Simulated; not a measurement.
# C3H7AlCl2: a spread of methods and bases

How do the results and run time of C3H7AlCl2 respond when the settings are drawn wide?

Computed with an electronic-structure code, Gaussian basis. Level: the settings change from run to run.

### 1 The geometry

An earlier PBE0-D4 in a triple-zeta def2 set relaxation fixed the geometry.

SMILES `C[CH](C)[Al]([Cl])[Cl]`, 13 atoms, charge 0, spin multiplicity 1.

Atoms are counted from 1 here; the program's logs count them from 0.

Bond lengths: C1–C2 1.530 Å, C1–H7 1.096 Å, C1–H8 1.094 Å, C1–H9 1.094 Å, C2–C3 1.530 Å, C2–Al4 1.951 Å, C2–H10 1.097 Å, C3–H11 1.094 Å, C3–H12 1.096 Å, C3–H13 1.094 Å, Al4–Cl5 2.092 Å, Al4–Cl6 2.094 Å. Angles: C2–C1–H7 110.5°, C2–C1–H8 112.6°, C2–C1–H9 111.5°, H7–C1–H8 107.2°, H7–C1–H9 107.1°, H8–C1–H9 107.6°, C1–C2–C3 110.8°, C1–C2–Al4 111.0°, C1–C2–H10 108.7°, C3–C2–Al4 110.9°, C3–C2–H10 108.7°, Al4–C2–H10 106.7°, C2–C3–H11 112.6°, C2–C3–H12 110.5°, C2–C3–H13 111.5°, H11–C3–H12 107.2°, H11–C3–H13 107.6°, H12–C3–H13 107.1° and more.

As a file:

```mol
C3H7AlCl2
  3D, bonds by distance, orders not assigned

 13 12  0  0  0  0  0  0  0  0999 V2000
    0.1537    1.0605   -1.0177 C   0  0
   -0.2919   -0.2104   -0.2916 C   0  0
    0.8768   -1.1861   -0.1381 C   0  0
   -1.0745    0.2150    1.4441 Al  0  0
   -3.0483   -0.2470    1.9619 Cl  0  0
    0.0817    1.1776    2.9009 Cl  0  0
    0.6076    0.8118   -1.9840 H   0  0
   -0.6762    1.7447   -1.2157 H   0  0
    0.9048    1.6097   -0.4420 H   0  0
   -1.0793   -0.6950   -0.8813 H   0  0
    0.5739   -2.1389    0.3054 H   0  0
    1.3218   -1.4093   -1.1148 H   0  0
    1.6704   -0.7673    0.4878 H   0  0
  1  2  8  0
  2  3  8  0
  2  4  8  0
  4  5  8  0
  4  6  8  0
  1  7  8  0
  1  8  8  0
  1  9  8  0
  2 10  8  0
  3 11  8  0
  3 12  8  0
  3 13  8  0
M  END
```

### 2 B3LYP/def2-mTZVPP

Set apart from the defaults: atoms shaken by 0.15 Å.

The input, in.yaml:

```yaml
crystal:
  periodic: [false, false, false]
  atoms:
    - {symbol: C, position_ang: [0.081801, 1.081651, -1.112761]}
    - {symbol: C, position_ang: [-0.147335, -0.152242, -0.354416]}
    - {symbol: C, position_ang: [0.643520, -1.261607, 0.014761]}
    - {symbol: Al, position_ang: [-0.985219, 0.032898, 1.544179]}
    - {symbol: Cl, position_ang: [-2.836168, -0.175171, 1.945579]}
    - {symbol: Cl, position_ang: [0.356026, 1.003690, 2.924304]}
    - {symbol: H, position_ang: [0.831019, 0.815213, -2.036242]}
    - {symbol: H, position_ang: [-0.713926, 1.702683, -1.311227]}
    - {symbol: H, position_ang: [0.676158, 1.504966, -0.471565]}
    - {symbol: H, position_ang: [-1.003203, -0.785453, -0.863646]}
    - {symbol: H, position_ang: [0.574502, -2.150796, 0.475091]}
    - {symbol: H, position_ang: [1.252784, -1.388833, -0.915495]}
    - {symbol: H, position_ang: [1.782719, -0.930322, 0.384641]}
basis:
  gaussian: {orbitals: def2-mTZVPP}
hamiltonian: {xc: {name: B3LYP}}
```

Run with:

```bash
$ dft run in.yaml --threads 4 --pin off --events-out ev --progress --plain --max-ram 11315MiB
```

The program printed:

```text
Functional definition: B3LYP
  name "B3LYP"
  cite "Stephens, Devlin, Chabalowski & Frisch, J. Phys. Chem. 98, 11623 (1994) doi:10.1021/j100096a001"
  cite "Becke, Phys. Rev. A 38, 3098 (1988) doi:10.1103/PhysRevA.38.3098"
  cite "Lee, Yang & Parr, Phys. Rev. B 37, 785 (1988) doi:10.1103/PhysRevB.37.785"
  cite "Vosko, Wilk & Nusair, Can. J. Phys. 58, 1200 (1980) doi:10.1139/p80-159"
  parameter a0 = 0.2
  parameter ax = 0.72
  parameter ac = 0.81
  exchange = (1 - a0 - ax)*slater_x + ax*b88_x + a0*exact_x
  correlation = (1 - ac)*vwn_rpa_c + ac*lyp_c
1748 factors; their error is unknown
mean field evaluation 1: about -34857.0258 eV, gradient 7.6e1 eV
mean field evaluation 2: about -34834.4919 eV, gradient 1.1e2 eV
mean field evaluation 4: about -34870.5776 eV, gradient 8.1e0 eV
mean field evaluation 8: about -34870.8383 eV, gradient 3.0e-1 eV
mean field evaluation 16: about -34870.8384 eV, gradient 2.5e-5 eV
mean field -34870.83841989 eV, -1281.4796756277 hartree, gradient 2.5e-5 eV, S^2 0.000000; 0 other end points of the search recorded, 0 dependent functions left out
reference -34870.83872519 eV, -1281.4796868475 hartree; 36, 36 occupied and 132, 132 virtual orbitals, 1748 factors
Total energy: -34870.83872519 eV, -1281.4796868475 hartree
```

Run time: 2.4 s. Hardware: 4 threads of Arm Neoverse V2, shared host; peak memory 0.43 GiB.

### 3 PBE0/cc-pVDZ

The input, in.yaml:

```yaml
crystal:
  periodic: [false, false, false]
  atoms:
    - {symbol: C, position_ang: [0.153709, 1.060474, -1.017675]}
    - {symbol: C, position_ang: [-0.291934, -0.210396, -0.291561]}
    - {symbol: C, position_ang: [0.876796, -1.186143, -0.138147]}
    - {symbol: Al, position_ang: [-1.074492, 0.215037, 1.444059]}
    - {symbol: Cl, position_ang: [-3.048290, -0.247041, 1.961921]}
    - {symbol: Cl, position_ang: [0.081678, 1.177633, 2.900949]}
    - {symbol: H, position_ang: [0.607588, 0.811784, -1.984030]}
    - {symbol: H, position_ang: [-0.676248, 1.744659, -1.215711]}
    - {symbol: H, position_ang: [0.904782, 1.609680, -0.442029]}
    - {symbol: H, position_ang: [-1.079294, -0.695023, -0.881253]}
    - {symbol: H, position_ang: [0.573882, -2.138900, 0.305371]}
    - {symbol: H, position_ang: [1.321776, -1.409301, -1.114817]}
    - {symbol: H, position_ang: [1.670446, -0.767263, 0.487823]}
basis:
  gaussian: {orbitals: cc-pVDZ}
hamiltonian: {xc: {name: PBE0}}
output: {forces: true}
```

The command is unchanged.

The program printed, cut to the lines that bear on the results:

```text
Functional definition: PBE0
  name "PBE0"
  cite "Adamo & Barone, J. Chem. Phys. 110, 6158 (1999) doi:10.1063/1.478522"
  cite "Perdew, Burke & Ernzerhof, Phys. Rev. Lett. 77, 3865 (1996) doi:10.1103/PhysRevLett.77.3865"
  parent pbe
[...]
1263 factors; integrals over basis functions are off by at most 1.1e-3 eV
[...]
mean field -34856.59750101 eV, -1280.9563315119 hartree, gradient 5.0e-5 eV, S^2 0.000000; 0 other end points of the search recorded, 0 dependent functions left out
[...]
reference -34856.59753165 eV, -1280.9563326376 hartree; 36, 36 occupied and 95, 95 virtual orbitals, 1263 factors
Total energy: -34856.59753165 eV, -1280.9563326376 hartree
Atom 0 at     0.153709     1.060474    -1.017675 Å, force    -0.078444    -0.166615     0.102420 eV/Å
Atom 1 at    -0.291934    -0.210396    -0.291561 Å, force     0.202387     0.049900    -0.044832 eV/Å
[...]
Atom 3 at    -1.074492     0.215037     1.444059 Å, force     0.116144    -0.086489    -0.309293 eV/Å
Atom 4 at    -3.048290    -0.247041     1.961921 Å, force    -0.499658    -0.106991     0.153093 eV/Å
Atom 5 at     0.081678     1.177633     2.900949 Å, force     0.271116     0.243761     0.383776 eV/Å
Atom 6 at     0.607588     0.811784    -1.984030 Å, force     0.119118    -0.057495    -0.254678 eV/Å
Atom 7 at    -0.676248     1.744659    -1.215711 Å, force    -0.218367     0.184092    -0.057025 eV/Å
Atom 8 at     0.904782     1.609680    -0.442029 Å, force     0.205675     0.155079     0.146295 eV/Å
Atom 9 at    -1.079294    -0.695023    -0.881253 Å, force    -0.211620    -0.122838    -0.139450 eV/Å
Atom 10 at     0.573882    -2.138900     0.305371 Å, force    -0.076512    -0.255834     0.115568 eV/Å
Atom 11 at     1.321776    -1.409301    -1.114817 Å, force     0.120417    -0.063481    -0.252794 eV/Å
Atom 12 at     1.670446    -0.767263     0.487823 Å, force     0.221793     0.104764     0.165702 eV/Å
Dipole moment:     0.184042    -0.109720    -0.437013 e Å
```

Wall time 2.7 s (4 threads of Arm Neoverse V2, shared host); peak memory 0.35 GiB.

Largest force 0.533 eV/Å, dipole 2.34 D.

### 4 wB97M-V/def2-TZVP

This run has atoms shaken by 0.03 Å, high accuracy, the search for lower states set to off.

The input, in.yaml:

```yaml
crystal:
  periodic: [false, false, false]
  atoms:
    - {symbol: C, position_ang: [0.138646, 1.110843, -1.003210]}
    - {symbol: C, position_ang: [-0.246694, -0.172977, -0.289375]}
    - {symbol: C, position_ang: [0.849661, -1.168218, -0.158553]}
    - {symbol: Al, position_ang: [-1.021413, 0.249972, 1.366395]}
    - {symbol: Cl, position_ang: [-2.995041, -0.224669, 1.971659]}
    - {symbol: Cl, position_ang: [0.093355, 1.160383, 2.963381]}
    - {symbol: H, position_ang: [0.616473, 0.855332, -2.051003]}
    - {symbol: H, position_ang: [-0.646728, 1.765425, -1.244029]}
    - {symbol: H, position_ang: [0.893032, 1.606046, -0.484844]}
    - {symbol: H, position_ang: [-1.066980, -0.720704, -0.870191]}
    - {symbol: H, position_ang: [0.570256, -2.153831, 0.338526]}
    - {symbol: H, position_ang: [1.349268, -1.393847, -1.183648]}
    - {symbol: H, position_ang: [1.642821, -0.776025, 0.478240]}
basis:
  gaussian: {orbitals: def2-TZVP}
hamiltonian: {xc: {name: wB97M-V}}
accuracy: high
scf: {lower_state_search: off}
output: {forces: true}
```

The command is unchanged.

The program printed, cut to the lines that bear on the results:

```text
Functional definition: wB97M-V
  name "wB97M-V"
  cite "Mardirossian & Head-Gordon, J. Chem. Phys. 144, 214110 (2016) doi:10.1063/1.4952647"
  cite "Becke, J. Chem. Phys. 107, 8554 (1997) doi:10.1063/1.475007"
  cite "Vydrov & Van Voorhis, J. Chem. Phys. 133, 244103 (2010) doi:10.1063/1.3521275"
  # Of w^i u^j: cxij and so on, Table III.
[...]
  gx(w, u) = 1 - cx + cx01*u + cx10*w
  gss(w, u) = css00 + css04*u^4 + css10*w + css20*w^2 + css43*w^4*u^3
  gos(w, u) = cos00 + cos10*w + (cos20 + cos21*u)*w^2 + (cos60 + cos61*u)*w^6
[...]
      + integral(e_c_pw_mod_opposite_spin*gos(b97_w_opposite, b97_u_opposite)) + vv10(b, c)
[...]
4405 factors; integrals over basis functions are off by at most 3.0e-8 eV
610 factors; integrals over basis functions are off by at most 1.8e-9 eV
[...]
Atom 5 at     0.093355     1.160383     2.963381 Å, force    -0.273650    -0.254439    -0.651443 eV/Å
Atom 6 at     0.616473     0.855332    -2.051003 Å, force    -0.766814     0.354868     1.794950 eV/Å
Atom 7 at    -0.646728     1.765425    -1.244029 Å, force    -1.246189     0.873883     0.004189 eV/Å
Atom 8 at     0.893032     1.606046    -0.484844 Å, force     1.296966     1.113580     1.007660 eV/Å
Atom 9 at    -1.066980    -0.720704    -0.870191 Å, force     0.723193     0.943275     0.555653 eV/Å
Atom 10 at     0.570256    -2.153831     0.338526 Å, force     0.050798     1.146433    -0.826128 eV/Å
Atom 11 at     1.349268    -1.393847    -1.183648 Å, force    -0.853442     0.213758     1.578014 eV/Å
Atom 12 at     1.642821    -0.776025     0.478240 Å, force     0.282949     0.057613    -0.023546 eV/Å
Dipole moment:     0.179261    -0.078083    -0.527768 e Å
Checks for a lower state left out: stability, starts, cluster_reference, orbital_swaps, neighbouring_geometries, increment
```

It took 62 s on 4 threads of Arm Neoverse V2, shared host; peak memory 2 GiB.

Largest force 4.066 eV/Å, dipole 2.70 D.

### 5 r2SCAN0/pcseg-2

This run has atoms shaken by 0.03 Å, D4 dispersion.

The input, in.yaml:

```yaml
crystal:
  periodic: [false, false, false]
  atoms:
    - {symbol: C, position_ang: [0.171671, 1.014475, -1.043615]}
    - {symbol: C, position_ang: [-0.313672, -0.227488, -0.302068]}
    - {symbol: C, position_ang: [0.871464, -1.179448, -0.122792]}
    - {symbol: Al, position_ang: [-1.100640, 0.244588, 1.460065]}
    - {symbol: Cl, position_ang: [-3.049589, -0.271152, 1.945245]}
    - {symbol: Cl, position_ang: [0.073859, 1.177011, 2.885700]}
    - {symbol: H, position_ang: [0.639434, 0.778210, -1.968539]}
    - {symbol: H, position_ang: [-0.659962, 1.769249, -1.234738]}
    - {symbol: H, position_ang: [0.929915, 1.555027, -0.438117]}
    - {symbol: H, position_ang: [-1.077093, -0.680231, -0.904627]}
    - {symbol: H, position_ang: [0.638435, -2.127573, 0.305313]}
    - {symbol: H, position_ang: [1.310996, -1.421361, -1.118487]}
    - {symbol: H, position_ang: [1.682617, -0.733475, 0.556999]}
basis:
  gaussian: {orbitals: pcseg-2}
hamiltonian: {xc: {name: r2SCAN0}, dispersion: d4}
```

The command is unchanged.

The program printed, cut to the lines that bear on the results:

```text
Functional definition: r2SCAN0
  name "r2SCAN0"
  cite "Bursch, Neugebauer, Ehlert & Grimme, J. Chem. Phys. 156, 134105 (2022) doi:10.1063/5.0086040"
  cite "Furness, Kaplan, Ning, Perdew & Sun, J. Phys. Chem. Lett. 11, 8208 (2020) doi:10.1021/acs.jpclett.0c02405"
  cite "Furness, Kaplan, Ning, Perdew & Sun, J. Phys. Chem. Lett. 11, 9248 (2020) doi:10.1021/acs.jpclett.0c03077"
  parent r2scan
[...]
1664 factors; their error is unknown
[...]
mean field -34869.14221564 eV, -1281.4173412713 hartree, gradient 1.3e-5 eV, S^2 0.000000; 0 other end points of the search recorded, 0 dependent functions left out
reference -34869.14222980 eV, -1281.4173417917 hartree; 36, 36 occupied and 254, 254 virtual orbitals, 1664 factors
Total energy: -34869.24515126 eV, -1281.4211240857 hartree
```

Wall time 8.5 s (4 threads of Arm Neoverse V2, shared host); peak memory 0.75 GiB.

### 6 wB97/6-31G

Options: charge -1, multiplicity 2, restricted open-shell orbitals, finite nuclei, relativity set to scalar.

The input, in.yaml:

```yaml
crystal:
  periodic: [false, false, false]
  atoms:
    - {symbol: C, position_ang: [0.153709, 1.060474, -1.017675]}
    - {symbol: C, position_ang: [-0.291934, -0.210396, -0.291561]}
    - {symbol: C, position_ang: [0.876796, -1.186143, -0.138147]}
    - {symbol: Al, position_ang: [-1.074492, 0.215037, 1.444059]}
    - {symbol: Cl, position_ang: [-3.048290, -0.247041, 1.961921]}
    - {symbol: Cl, position_ang: [0.081678, 1.177633, 2.900949]}
    - {symbol: H, position_ang: [0.607588, 0.811784, -1.984030]}
    - {symbol: H, position_ang: [-0.676248, 1.744659, -1.215711]}
    - {symbol: H, position_ang: [0.904782, 1.609680, -0.442029]}
    - {symbol: H, position_ang: [-1.079294, -0.695023, -0.881253]}
    - {symbol: H, position_ang: [0.573882, -2.138900, 0.305371]}
    - {symbol: H, position_ang: [1.321776, -1.409301, -1.114817]}
    - {symbol: H, position_ang: [1.670446, -0.767263, 0.487823]}
basis:
  gaussian: {orbitals: 6-31G, nuclear_model: gaussian}
total_charge: -1
magnetization: {spin_polarized: false, initial_magnetization: 1}
hamiltonian: {xc: {name: wB97}, pseudopotentials: {relativity: scalar}}
output: {forces: true}
```

Launched as before.

The program printed, cut to the lines that bear on the results:

```text
Functional definition: wB97
  name "wB97"
  cite "Chai & Head-Gordon, J. Chem. Phys. 128, 084106 (2008) doi:10.1063/1.2834918"
  cite "Becke, J. Chem. Phys. 107, 8554 (1997) doi:10.1063/1.475007"
[...]
  # The coefficients of nought are those of the uniform gas.
[...]
      + integral(e_c_pw_opposite_spin*poly(b97_u_opposite, 1, cos1, cos2, cos3, cos4))
1023 factors; integrals over basis functions are off by at most 1.7e-4 eV
463 factors; integrals over basis functions are off by at most 1.2e-5 eV
[...]
mean field -34946.01544267 eV, -1284.2423802582 hartree, gradient 1.8e-5 eV, S^2 0.750000; 2 other end points of the search recorded, 0 dependent functions left out
[...]
reference -34946.01543630 eV, -1284.2423800240 hartree; 37, 36 occupied and 43, 44 virtual orbitals, 1023 factors
Total energy: -34946.01543630 eV, -1284.2423800240 hartree
Relativity: scalar
[...]
Atom 3 at    -1.074492     0.215037     1.444059 Å, force     0.470558    -0.399785    -1.826792 eV/Å
Atom 4 at    -3.048290    -0.247041     1.961921 Å, force    -2.703026    -0.653648     0.767941 eV/Å
Atom 5 at     0.081678     1.177633     2.900949 Å, force     1.576903     1.264181     1.967916 eV/Å
Atom 6 at     0.607588     0.811784    -1.984030 Å, force     0.249652    -0.039338    -0.364790 eV/Å
Atom 7 at    -0.676248     1.744659    -1.215711 Å, force    -0.115430    -0.011437     0.108053 eV/Å
Atom 8 at     0.904782     1.609680    -0.442029 Å, force     0.079360     0.071628     0.170807 eV/Å
Atom 9 at    -1.079294    -0.695023    -0.881253 Å, force    -0.143642    -0.085645    -0.104756 eV/Å
Atom 10 at     0.573882    -2.138900     0.305371 Å, force    -0.121688     0.009057     0.094809 eV/Å
Atom 11 at     1.321776    -1.409301    -1.114817 Å, force     0.268290    -0.084986    -0.350343 eV/Å
Atom 12 at     1.670446    -0.767263     0.487823 Å, force     0.068561     0.105768     0.156302 eV/Å
Dipole moment:     0.436912    -0.152778    -0.690082 e Å
```

It took 9.5 s on 4 threads of Arm Neoverse V2, shared host; peak memory 0.38 GiB.

Largest force 2.885 eV/Å.

### 7 LC-wPBE/ANO-RCC-VTZP

Options: density fitting with cc-pVTZ-jkfit, a grid of angular degree 47.

in.yaml: that of step 6 with these lines changed.

```diff
@@ -17,6 +17,3 @@
 basis:
-  gaussian: {orbitals: 6-31G, nuclear_model: gaussian}
-total_charge: -1
-magnetization: {spin_polarized: false, initial_magnetization: 1}
-hamiltonian: {xc: {name: wB97}, pseudopotentials: {relativity: scalar}}
-output: {forces: true}
+  gaussian: {orbitals: ANO-RCC-VTZP, fitting: {mean_field: cc-pVTZ-jkfit}, final_grid: {core_spheres: 20, valence_spheres: 16, degree: 47}}
+hamiltonian: {xc: {name: LC-wPBE}}
```

The command is unchanged.

The program printed, cut to the lines that bear on the results:

```text
Functional definition: LC-wPBE
  name "LC-wPBE"
  cite "Vydrov & Scuseria, J. Chem. Phys. 125, 234109 (2006) doi:10.1063/1.2409292"
  cite "Heyd & Scuseria, J. Chem. Phys. 120, 7274 (2004) doi:10.1063/1.1668634"
  cite "Ernzerhof & Perdew, J. Chem. Phys. 109, 3313 (1998) doi:10.1063/1.476928"
  cite "Perdew, Burke & Ernzerhof, Phys. Rev. Lett. 77, 3865 (1996) doi:10.1103/PhysRevLett.77.3865"
  parent pbe
[...]
810 factors; integrals over basis functions are off by at most 1.2e0 eV
810 factors; integrals over basis functions are off by at most 5.4e-3 eV
[...]
mean field -34954.33666297 eV, -1284.5481794637 hartree, gradient 3.0e-5 eV, S^2 0.000000; 0 other end points of the search recorded, 0 dependent functions left out
reference -34954.33666298 eV, -1284.5481794641 hartree; 36, 36 occupied and 254, 254 virtual orbitals, 810 factors
Total energy: -34954.33666298 eV, -1284.5481794641 hartree
Relativity: scalar
```

It took 13 s on 4 threads of Arm Neoverse V2, shared host; peak memory 1.1 GiB.

### 8 B3LYP/aug-cc-pVDZ

Options: atoms shaken by 0.08 Å, a point charge of 0.50 e beside it.

The input, in.yaml:

```yaml
crystal:
  periodic: [false, false, false]
  atoms:
    - {symbol: C, position_ang: [0.133606, 1.183927, -0.967381]}
    - {symbol: C, position_ang: [-0.249836, -0.374778, -0.317109]}
    - {symbol: C, position_ang: [0.925004, -1.258859, -0.159855]}
    - {symbol: Al, position_ang: [-1.134445, 0.210375, 1.570057]}
    - {symbol: Cl, position_ang: [-3.099909, -0.261791, 1.903526]}
    - {symbol: Cl, position_ang: [0.056114, 1.212791, 2.938944]}
    - {symbol: H, position_ang: [0.785854, 0.887836, -1.900679]}
    - {symbol: H, position_ang: [-0.793524, 1.778445, -1.167178]}
    - {symbol: H, position_ang: [0.991155, 1.630938, -0.378762]}
    - {symbol: H, position_ang: [-1.034540, -0.633108, -0.881935]}
    - {symbol: H, position_ang: [0.720216, -2.176751, 0.310887]}
    - {symbol: H, position_ang: [1.294369, -1.285521, -1.201497]}
    - {symbol: H, position_ang: [1.660215, -0.863760, 0.422366]}
basis:
  gaussian: {orbitals: aug-cc-pVDZ, point_charges: [{charge: 0.50, position_ang: [4.230, 0.545, -0.214]}]}
hamiltonian: {xc: {name: B3LYP}}
```

Same command.

The program printed, cut to the lines that bear on the results:

```text
Functional definition: B3LYP
  name "B3LYP"
  cite "Stephens, Devlin, Chabalowski & Frisch, J. Phys. Chem. 98, 11623 (1994) doi:10.1021/j100096a001"
  cite "Becke, Phys. Rev. A 38, 3098 (1988) doi:10.1103/PhysRevA.38.3098"
  cite "Lee, Yang & Parr, Phys. Rev. B 37, 785 (1988) doi:10.1103/PhysRevB.37.785"
  cite "Vosko, Wilk & Nusair, Can. J. Phys. 58, 1200 (1980) doi:10.1139/p80-159"
[...]
2183 factors; their error is unknown
[...]
mean field -34872.06808155 eV, -1281.5248648604 hartree, gradient 4.3e-5 eV, S^2 0.000000; 0 other end points of the search recorded, 0 dependent functions left out
reference -34872.06847738 eV, -1281.5248794068 hartree; 36, 36 occupied and 177, 177 virtual orbitals, 2183 factors
Total energy: -34872.06847738 eV, -1281.5248794068 hartree
```

Wall time 6 s (4 threads of Arm Neoverse V2, shared host); peak memory 0.67 GiB.

[end of part 1 of 2]
